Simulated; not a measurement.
Wanted: the native input for a run.

```
Task                : single point
Functional          : PBE
Potentials or basis : built-in PAW
Cutoff              : 420 eV (not typed: the program's choice for these potentials)
k mesh              : 6 × 6 × 3
Occupations         : fermi-dirac, width 0.05 eV
Spin                : collinear spin, ferromagnetic start
Starting moments    : [3.5, 0.0] μB
Fixed moment        : 3.5 μB
```

The system is CsEu.

```xyz
2
Lattice="4.4644 0.0000 0.0000 -2.2322 3.8663 0.0000 0.0000 0.0000 8.0086" Properties=species:S:1:pos:R:3 pbc="T T T"
Eu    2.2322    1.2888    0.0000
Cs    0.0000    0.0000    4.0043
```

The cell comes from a database or a generator and needn't be the stable form of this composition.

These files were run (other wordings do the same):

input.yaml

```yaml
crystal:
  lattice:
    - [4.4644198847, 0.0, 0.0]
    - [-2.2322099423, 3.8663010333, 0.0]
    - [0.0, 0.0, 8.008631]
  atoms:
    - { symbol: Eu, position: [0.6666666667, 0.3333333333, 0.0], spin: 3.5 }
    - { symbol: Cs, position: [0.0, 0.0, 0.5] }
hamiltonian:
  xc: pbe
  pseudopotentials: { kind: paw }
magnetization:
  spin_polarized: true
  initial_magnetization: 3.5
  spin_locking: { lock_magnetization: hard }
kpoints:
  mp_grid: { grid: [6, 6, 3] }
scf:
  occupations: { method: fermi_dirac, width: 0.05 }
  lower_state_search: "off"
output:
  forces: true
  stress: true
  eigenvalues: true
```

Potentials or basis: built-in PAW.

Launch:

```sh
$ dft run input.yaml --threads 2 --pin off --max-ram 5632MiB --backend cpu --events-out ev --progress --plain --runs-dir out
```

It gave:

The pressure is -0.8 GPa, the net moment is 3.50 μB per cell and the absolute moment is 8.99 μB per cell. The site moments are Eu +5.44; Cs -0.36 μB.

Caveat: spin-orbit coupling is left out, which moves the levels of the heavy elements; the total moment is fixed, so each spin has its own Fermi level; without U or exact exchange the f levels are misplaced, which can close gaps and shift moments and volumes; the thresholds are loose for stress.

Run time: 23 s on 2 threads of Intel(R) Xeon(R) Platinum 8375C CPU @ 2.90GHz (Ice Lake), on a shared host, peak memory 0.45 GiB.
